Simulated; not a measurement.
# PdPtSe4: further runs on a relaxed guess, part 4 of 4

The task, for PdPtSe4: see whether it has a gap, which orbitals make up the states near it and how charge is shared, tighten the relaxation, test it by its phonons and repeat the electronic structure at other levels of theory.

DFT PBE, scalar-relativistic, plane waves, PAW.

## 7. The same geometry with PBEsol

File input.yaml:

```yaml
crystal:
  lattice:
    - [2.8218334426, -3.674705726, 0.0005939104]
    - [2.8218334426, 3.674705726, 0.0005939104]
    - [-0.1822238321, 0.0, 11.6402560653]
  atoms:
    - { symbol: Pd, position: [0.0, 0.0, 0.0] }
    - { symbol: Pt, position: [0.5, 0.5, 0.0] }
    - { symbol: Se, position: [0.2468724161, 0.7443146266, 0.856768726] }
    - { symbol: Se, position: [0.7443146266, 0.2468724161, 0.856768726] }
    - { symbol: Se, position: [0.7531275839, 0.2556853734, 0.143231274] }
    - { symbol: Se, position: [0.2556853734, 0.7531275839, 0.143231274] }
basis:
  ecutwfc: 420
kpoints:
  mp_grid: { grid: [8, 8, 4] }
  band_path:
    path:
      - [[0.0, 0.0, 0.0], [-0.5, 0.5, 0.0], [-0.5, 0.5, 0.5], [0.0, 0.0, 0.5], [0.0, 0.0, 0.0]]
      - [[-0.5, 0.0, 0.5], [0.0, 0.0, 0.0], [-0.5, 0.0, 0.0]]
    npoints: 14
hamiltonian:
  xc: pbesol
scf:
  occupations: { method: gaussian, width: 0.1 }
  n_extra_bands: 15
output:
  forces: true
  stress: true
  eigenvalues: true
  populations: true
  dos: { projected: true, de: 0.02, nscf_kmesh: { grid: [10, 10, 5] } }
  bader: true
```

The run is started by

```sh
> dft run input.yaml --threads 1 --pin off --max-ram 2560MiB --backend cpu --events-out ev --progress --plain --runs-dir out
```

The log of the run:

```text
Warning: RAYON_NUM_THREADS=1 ignored (pool sized by the plan → 1); use --threads N
scf.n_extra_bands = 15 over 50 filled bands (N_el = 100.0): the run solves 65 bands
Engine: dft, x86_64-unknown-linux-gnu
Pseudopotentials: kind: paw
Pseudopotential: Pd, paw, valence charge 18, recommended cutoff 420 eV (normal), Pd.paw
Pseudopotential: Pt, paw, valence charge 18, recommended cutoff 420 eV (normal), Pt.paw
Pseudopotential: Se, paw, valence charge 16, recommended cutoff 420 eV (normal), Se.paw
Functional definition: PBEsol
  exchange = pbesol_x
  correlation = pbesol_c
Crystal: 6 atoms, lattice volume = 241.406 Å³
Basis set: ecut = 420 eV, 4727 PW (Γ), exchange–correlation on 64×64×160 points (8 copies of the dense FFT grid, shifted against one another)
Bands: 65, of which v1, the nominal top of the filled ones, is band 50 counted from 1 (49 counted from 0)
Symmetry: 4 space group operations
Space group: C2/m (ITA 12), of the structure as read, at distance tolerance 6.2e-5 Å
k-points: 78 of 256
Non-local potential: Pd, projectors of the file, l = 0: 2, l = 1: 2, l = 2: 2, l = 3: 1
Non-local potential: Pt, projectors of the file, l = 0: 3, l = 1: 2, l = 2: 2, l = 3: 1
Non-local potential: Se, projectors of the file, l = 0: 2, l = 1: 2, l = 2: 3, l = 3: 1
PAW form: soft (Blöchl's): semilocal exchange-correlation on the pseudo side does not see the compensation charge
PAW frozen core: Pd, regenerated for the run's functional, and the local potential with it (the file was generated under x = pbe(κ = 0.804, μ = 0.2195149727645171), c = pbe(β = 0.06672455060314922))
PAW frozen core: Pt, regenerated for the run's functional, and the local potential with it (the file was generated under x = pbe(κ = 0.804, μ = 0.2195149727645171), c = pbe(β = 0.06672455060314922))
PAW frozen core: Se, regenerated for the run's functional, and the local potential with it (the file was generated under x = pbe(κ = 0.804, μ = 0.2195149727645171), c = pbe(β = 0.06672455060314922))
PAW one-centre angular grid: Pd, 590 points (default); XC on 64 Gauss nodes
PAW one-centre angular grid: Pt, 590 points (default); XC on 64 Gauss nodes
PAW one-centre angular grid: Se, 590 points (default); XC on 64 Gauss nodes
Initial density: superposition of atomic densities (neutral atoms: chi_scale 0, normalization atom), corrected by the library's trained network
Initial wavefunctions: pseudopotential atomic-orbital guess
Functional: x = pbesol(κ = 0.804, μ = 0.12345679012345678), c = pbesol(β = 0.046)
SCF iter   1: F=—  HF=-40988.556213 eV  |F-HF|=—  |Δ(HF+E_count)|=         —  Δρ=7.66e-3  dr2=2.24e-1  ethr=1.77e-3  ⟨swp⟩=6.8  Hψ=20245  notcnv=0  defer=198
preconditioner: auto → LDOS  [metal: Δε(μ)=0.014 eV  Ē_g=10.372 eV  σ=0.100 eV  W_gap=0.08  n_scr=56 (ndim 8)  ℏωp=15.9 eV  f_vac=0.472  D(μ)=1.65/eV (n_scr^D=4)  β→1.0]
SCF iter   2: F=—  HF=-40988.611081 eV  |F-HF|=—  |Δ(HF+E_count)|=   5.49e-2  Δρ=1.28e-2  dr2=5.91e-1  ethr=2.24e-4  ⟨swp⟩=2.1  Hψ=10166  notcnv=0  defer=683  recentre
SCF iter   3: F=—  HF=-40988.525705 eV  |F-HF|=—  |Δ(HF+E_count)|=   8.54e-2  Δρ=1.86e-3  dr2=1.25e-2  ethr=2.24e-4  ⟨swp⟩=2.0  Hψ=8458  notcnv=0  defer=683
SCF iter   4: F=—  HF=-40988.524185 eV  |F-HF|=—  |Δ(HF+E_count)|=   1.52e-3  Δρ=2.01e-4  dr2=1.01e-4  ethr=1.25e-5  ⟨swp⟩=2.0  Hψ=6753  notcnv=0  defer=618
SCF iter   5: F=—  HF=-40988.524191 eV  |F-HF|=—  |Δ(HF+E_count)|=   5.26e-6  Δρ=5.83e-5  dr2=1.17e-5  ethr=1.01e-7  ⟨swp⟩=2.0  Hψ=5839  notcnv=0  defer=618
SCF iter   6: F=—  HF=-40988.524319 eV  |F-HF|=—  |Δ(HF+E_count)|=   1.29e-4  Δρ=2.06e-5  dr2=7.81e-7  ethr=1.17e-8  ⟨swp⟩=2.0  Hψ=5942  notcnv=0  defer=618
SCF iter   7: F=-40988.524320 eV  HF=-40988.524320 eV  |F-HF|=1.71e-7  |Δ(HF+E_count)|=   6.49e-7  Δρ=6.35e-6  dr2=7.87e-8  ethr=1.00e-10  ⟨swp⟩=14.2  Hψ=27143  notcnv=0
SCF 1 converged in 7 iterations: F = -40988.524320 eV  dr2 = 7.87e-8
NSCF: frozen V_eff on 86 k-points
NSCF: frozen V_eff on 141 k-points
SCF converged after 7 iterations
Free energy (F): -40988.524320 eV
Harris-Foulkes:  -40988.524320 eV  (|F-HF|=1.71e-7)
Internal energy: -40988.514616 eV  (E = F + TS)
E sigma→0 (E₀):  -40988.519468 eV
Entropy (-TS):   -0.009704 eV (-1.617 meV/atom)
Fermi energy:    3.703371 eV
--- Per-component energies (eV) ---
  E_band       = -2765.312380
  E_kinetic    = 1618.511280
  E_local      = -41678.184385  (includes V_loc(G=0)·N_el)
  E_nonlocal   = -1944.970997
  E_hartree    = 19947.668948
  E_xc         = -837.825586
  E_vxc        = -901.225399  (∫ρ·V_xc dr)
  E_paw        = -20475.083092  (= ΣΔE_a)
  E_vpaw       = 245.197078  (= ΣTr[D̂ρ^β])
  E_aug_tail   = -0.001999  (compensation charges beyond the density's cutoff)
  E_ewald      = 2376.747908
  E_core_change = 4.623307  (= ΣΔE_core)
  E_smearing   = -0.009704  (= −TS)
  E_closure    = 0.000000  (closes the sum)
  Σ components = -40988.524320   (vs F -40988.524320, Δ=0.00e0)
--- Forces (eV/Å), atoms counted from 1 ---
  atom   1  Pd     0.00000000     0.00000000     0.00000000
  atom   2  Pt     0.00000000     0.00000000     0.00000000
  atom   3  Se    -0.00089876    -0.00919982     0.42721512
  atom   4  Se    -0.00089876     0.00919982     0.42721512
  atom   5  Se     0.00089876     0.00919982    -0.42721512
  atom   6  Se     0.00089876    -0.00919982    -0.42721512
  max |Σ_I F_I| component: 0.00e0 eV/Å
--- Stress (GPa, compression-positive) ---
       -2.189969       0.000000       0.003511
        0.000000      -2.523946      -0.000000
        0.003511      -0.000000      -1.891790
  P = ⅓ Tr σ = -2.2019 GPa (-22.019 kbar)
--- Band table (eV; the first three rows and the last of 78) ---
  k-point 0: bands = ["-94.9019", "-81.2575", "-49.2355", "-49.1768", "-48.8489", "-47.1344", "-47.0846", "-46.7610", "-44.4599", "-44.4583", "-44.4343", "-44.4331", "-44.4241", "-44.4239", "-44.4176", "-44.4175", "-44.4098", "-44.4093", "-44.4033", "-44.4031", "-44.3262", "-44.3260", "-44.3222", "-44.3219", "-44.3216", "-44.3202", "-44.3198", "-44.3187", "-11.0063", "-10.1427", "-8.1664", "-8.1258", "-2.5287", "-2.4022", "-1.7829", "-1.2969", "-0.9314", "-0.9205", "-0.1258", "0.1325", "0.8307", "1.2327", "1.2930", "1.2989", "1.4596", "1.5078", "1.6002", "1.6566", "1.8512", "4.3674", "5.0781", "5.5777", "6.2065", "6.3314", "6.6894", "7.1622", "8.3180", "8.6871", "9.9422", "10.1035", "10.8662", "10.9615", "12.0581", "12.2091", "12.2432"]
  k-point 1: bands = ["-94.9019", "-81.2575", "-49.2355", "-49.1768", "-48.8489", "-47.1344", "-47.0846", "-46.7609", "-44.4599", "-44.4583", "-44.4343", "-44.4331", "-44.4241", "-44.4239", "-44.4176", "-44.4175", "-44.4098", "-44.4093", "-44.4033", "-44.4031", "-44.3262", "-44.3260", "-44.3222", "-44.3219", "-44.3216", "-44.3202", "-44.3198", "-44.3187", "-11.0063", "-10.1427", "-8.1664", "-8.1258", "-2.5287", "-2.4020", "-1.7829", "-1.2969", "-0.9314", "-0.9205", "-0.1258", "0.1325", "0.8310", "1.2327", "1.2930", "1.2987", "1.4574", "1.5078", "1.6002", "1.6566", "1.8512", "4.3677", "5.0781", "5.5777", "6.2061", "6.3314", "6.7764", "7.1622", "8.0998", "8.6981", "10.0452", "10.1009", "10.9075", "10.9691", "12.0592", "12.1787", "12.2594"]
  k-point 2: bands = ["-94.9019", "-81.2575", "-49.2355", "-49.1768", "-48.8489", "-47.1344", "-47.0846", "-46.7610", "-44.4599", "-44.4583", "-44.4343", "-44.4331", "-44.4241", "-44.4239", "-44.4176", "-44.4175", "-44.4098", "-44.4093", "-44.4033", "-44.4031", "-44.3262", "-44.3260", "-44.3222", "-44.3219", "-44.3216", "-44.3202", "-44.3198", "-44.3187", "-11.0063", "-10.1427", "-8.1664", "-8.1258", "-2.5287", "-2.4018", "-1.7829", "-1.2969", "-0.9314", "-0.9205", "-0.1258", "0.1325", "0.8313", "1.2328", "1.2930", "1.2985", "1.4551", "1.5078", "1.6002", "1.6567", "1.8512", "4.3680", "5.0780", "5.5777", "6.2056", "6.3314", "6.8876", "7.1622", "7.8826", "8.7028", "10.0983", "10.1240", "10.9497", "10.9770", "12.0603", "12.1490", "12.2758"]
  k-point 77: bands = ["-94.9019", "-81.2575", "-49.2358", "-49.1768", "-48.8491", "-47.1346", "-47.0846", "-46.7610", "-44.4593", "-44.4583", "-44.4349", "-44.4331", "-44.4239", "-44.4238", "-44.4177", "-44.4175", "-44.4096", "-44.4094", "-44.4034", "-44.4030", "-44.3266", "-44.3257", "-44.3227", "-44.3214", "-44.3210", "-44.3208", "-44.3194", "-44.3191", "-10.2357", "-10.0999", "-8.9590", "-8.0191", "-2.8097", "-2.2271", "-2.0591", "-1.1984", "-1.0549", "-0.8161", "-0.7956", "-0.7315", "-0.3869", "0.1344", "0.9376", "1.3352", "1.3889", "1.4680", "1.8438", "3.2395", "3.3133", "4.4927", "4.6825", "6.4877", "6.5997", "6.6957", "6.9180", "7.2133", "9.5359", "10.1258", "10.7362", "10.9777", "11.2863", "11.5090", "12.0356", "12.2574", "12.3882"]
--- Löwdin populations: 6 sites ---
  site symbol       q [e]
     0     Pd     17.0404
     1     Pt     17.6973
     2     Se     16.1893
     3     Se     16.1893
     4     Se     16.1893
     5     Se     16.1893
  spilling = 0.005052 (of n_electrons = 100.000000)
--- Bader charges: 6 sites ---
  site symbol  charge [e]  shift [e]
     0     Pd      0.1927     0.0081
     1     Pt      0.0145     0.0053
     2     Se     -0.0518     0.0033
     3     Se     -0.0518     0.0033
     4     Se     -0.0518     0.0033
     5     Se     -0.0518     0.0033
  estimated error of the sums over rays = 4.4e-4 e
```

It took 2.6 min on 1 thread of Intel Xeon 6975P-C (Granite Rapids), shared host; peak memory 1.6 GiB.

Per atom:

```csv
atom,Löwdin electrons,Bader charge (e),Bader volume (Å³)
Pd1,17.04,+0.19,16.6
Pt2,17.70,+0.01,19.2
Se3,16.19,-0.05,27.4
Se4,16.19,-0.05,27.4
Se5,16.19,-0.05,27.4
Se6,16.19,-0.05,27.4
```

The Löwdin counts miss 0.51 of the 100 electrons, which the atomic orbitals do not span, so they are no charges.

bands.tsv at the labelled points (eV, zero at the Fermi level; the bands nearest the Fermi level):

| point | band 46 | band 47 | band 48 | band 49 | band 50 | band 51 | band 52 | band 53 |
| --- | --- | --- | --- | --- | --- | --- | --- | --- |
| Γ | -2.20 | -2.10 | -2.05 | -1.85 | 0.66 | 1.38 | 1.87 | 2.50 |
| Y | -2.23 | -1.86 | -0.46 | -0.39 | 0.79 | 0.98 | 2.79 | 2.89 |
| M | -2.23 | -1.86 | -0.46 | -0.39 | 0.79 | 0.98 | 2.78 | 2.90 |
| A | -2.20 | -2.10 | -2.05 | -1.85 | 0.67 | 1.38 | 1.87 | 2.50 |
| Γ | -2.20 | -2.10 | -2.05 | -1.85 | 0.66 | 1.38 | 1.87 | 2.50 |
| L2 | -1.75 | -1.69 | -1.32 | -0.87 | -0.81 | -0.59 | -0.58 | 0.54 |
| Γ | -2.20 | -2.10 | -2.05 | -1.85 | 0.66 | 1.38 | 1.87 | 2.50 |
| V2 | -1.75 | -1.69 | -1.32 | -0.87 | -0.81 | -0.59 | -0.58 | 0.54 |

States per cell in windows of 1 eV, from dos.tsv and pdos.tsv (zero at the Fermi level):

```
from  to  total  Pd 4d  Pt 5d  Se 4p
  -6  -5   5.22   0.76   1.14   2.89
  -5  -4   7.34   2.01   1.80   3.13
  -4  -3   5.67   1.81   1.47   2.07
  -3  -2   7.94   2.87   2.25   2.55
  -2  -1   5.55   1.04   1.37   2.98
  -1   0   3.88   0.38   0.57   2.75
   0   1   2.66   0.50   0.36   1.62
   1   2   2.43   0.26   0.29   1.74
   2   3   2.52   0.08   0.31   1.76
   3   4   2.47   0.03   0.06   1.04
   4   5   2.25   0.02   0.05   0.37
   5   6   1.93   0.01   0.01   0.07
```

Below -6 eV lie 64 or so more states.

## 8. Comparison of the levels of theory

```csv
level,gap (eV),pressure (GPa),CPU time,against the first
PBE,0.00,0.0,2.6 min,× 1
PBEsol,0.00,-2.2,2.6 min,× 1
```

All at the geometry relaxed with the first.

## 9. What came out

What follows sums up all 4 parts.

```
                          quantity                           value
                               gap                    none (metal)
         states at the Fermi level            1.76 per eV per cell
                     Bader charges  Pd +0.22, Pt +0.04, Se -0.07 e
                      gap (PBEsol)                    none (metal)
states at the Fermi level (PBEsol)            1.77 per eV per cell
            Bader charges (PBEsol)  Pd +0.19, Pt +0.01, Se -0.05 e
```

**Reading.** There is no gap at this level. Of the projected weight within 0.25 eV of the Fermi level, the largest part is Se 4p (66 %) and Pt 5d (17 %). Charge transfer between the atoms is small (Bader charges up to 0.2 e). All levels find a metal. At this fixed cell PBEsol gives -2.2 GPa, so it would relax to a smaller volume. Spin-orbit coupling is left out, which matters for the bands of Pt. The cell holds empty space of several Å, a single layer or slab in vacuum, so volume, pressure and the long edge depend on that space.
